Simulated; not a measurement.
**NbInO4: one candidate structure**

Where does NbInO4 go from the start given, structure reported for this formula (P2/c, No. 13)?

Computed with an electronic-structure code (DFT PBE, scalar-relativistic, plane waves, PAW, unless a step's input says otherwise).

## Step 1: Starting point

It takes space group P2/c (No. 13, monoclinic). The conventional cell has a = 4.836 Å, b = 5.771 Å, c = 5.144 Å, α = 90.00°, β = 91.13°, γ = 90.00°. Nb (site symmetry 2) is surrounded by 6 O at 1.88 to 2.15 Å. Around In (site symmetry 2) lie 6 O at 2.10 to 2.23 Å. O (site symmetry 1) is surrounded by 1 Nb at 1.88 Å and 2 In at 2.15 to 2.23 Å. Around O (site symmetry 1) lie 2 Nb at 1.98 to 2.15 Å and 1 In at 2.10 Å.

Coordinates:

```xyz
12
Lattice="4.8355 0.0000 0.0000 0.0000 5.7709 0.0000 -0.1014 0.0000 5.1430" Properties=species:S:1:pos:R:3 pbc="T T T"
Nb   -0.0254    1.0266    1.2857
Nb   -0.0761    4.7443    3.8572
In    2.3924    3.9386    1.2857
In    2.3417    1.8323    3.8572
O     1.1658    3.5664    4.6338
O     3.5175    3.5664    3.0807
O     3.5682    2.2045    0.5092
O     1.2166    2.2045    2.0623
O     1.0049    5.1823    2.2526
O     3.7799    5.1823    0.3189
O     3.7292    0.5886    2.8904
O     0.9541    0.5886    4.8241
```

## Step 2: A first look at the start

File input.yaml:

```yaml
crystal:
  lattice:
    - [4.8355003798, 0.0, 0.0]
    - [0.0, 5.7709, 0.0]
    - [-0.1014438634, 0.0, 5.142999625]
  atoms:
    - { symbol: Nb, position: [0.0, 0.1779, 0.25] }
    - { symbol: Nb, position: [0.0, 0.8221, 0.75] }
    - { symbol: In, position: [0.5, 0.6825, 0.25] }
    - { symbol: In, position: [0.5, 0.3175, 0.75] }
    - { symbol: O, position: [0.26, 0.618, 0.901] }
    - { symbol: O, position: [0.74, 0.618, 0.599] }
    - { symbol: O, position: [0.74, 0.382, 0.099] }
    - { symbol: O, position: [0.26, 0.382, 0.401] }
    - { symbol: O, position: [0.217, 0.898, 0.438] }
    - { symbol: O, position: [0.783, 0.898, 0.062] }
    - { symbol: O, position: [0.783, 0.102, 0.562] }
    - { symbol: O, position: [0.217, 0.102, 0.938] }
basis:
  ecutwfc: 420
kpoints:
  mp_grid: { grid: [4, 4, 4] }
hamiltonian:
  xc: pbe
scf:
  occupations: { method: gaussian, width: 0.1 }
  lower_state_search: "off"
output:
  forces: true
  stress: true
  eigenvalues: true
```

Run with:

```bash
$ dft run input.yaml --threads 1 --pin off --max-ram 2560MiB --backend cpu --events-out ev --progress --plain --runs-dir out
```

What it wrote, cut to the lines that bear on the results:

```text
Warning: RAYON_NUM_THREADS=1 ignored (pool sized by the plan → 1); use --threads N
[...]
Pseudopotentials: kind: paw
Pseudopotential: Nb, paw, valence charge 13, recommended cutoff 420 eV (normal), Nb.paw
Pseudopotential: In, paw, valence charge 13, recommended cutoff 420 eV (normal), In.paw
Pseudopotential: O, paw, valence charge 6, recommended cutoff 420 eV (normal), O.paw
Functional definition: PBE
[...]
Crystal: 12 atoms, lattice volume = 143.516 Å³
Basis set: ecut = 420 eV, 2809 PW (Γ), exchange–correlation on 72×80×72 points (8 copies of the dense FFT grid, shifted against one another)
Bands: 62, of which v1, the nominal top of the filled ones, is band 50 counted from 1 (49 counted from 0)
Symmetry: 4 space group operations
[...]
E sigma→0 (E₀):  -24846.573432 eV
Fermi energy:    10.677160 eV
[...]
--- Forces (eV/Å), atoms counted from 1 ---
  atom   1  Nb     0.00000000    -0.07534696    -0.00000000
  atom   2  Nb    -0.00000000     0.07534696     0.00000000
  atom   3  In     0.00000000    -0.05366173    -0.00000000
  atom   4  In    -0.00000000     0.05366173     0.00000000
  atom   5  O     -0.06589308    -0.05392508     0.00045542
  atom   6  O      0.06589308    -0.05392508    -0.00045542
  atom   7  O      0.06589308     0.05392508    -0.00045542
  atom   8  O     -0.06589308     0.05392508     0.00045542
[...]
--- Stress (GPa, compression-positive) ---
        7.403471       0.000000       0.347942
        0.000000       7.625420       0.000000
        0.347942       0.000000       7.114975
  P = ⅓ Tr σ = 7.3813 GPa (73.813 kbar)
--- Band table (eV; the first three rows and the last of 30) ---
[...]
```

Wall time 21 s (1 thread of Intel Xeon at 2.50GHz (Skylake/Cascade Lake), shared host); peak memory 0.54 GiB.

From the probe: pressure 7.4 GPa, largest force 0.22 eV/Å, gap on this mesh 3.36 eV. Stress or forces are large, so a loose relaxation on a coarse mesh comes first.

(Part 1 of 4 ends here.)
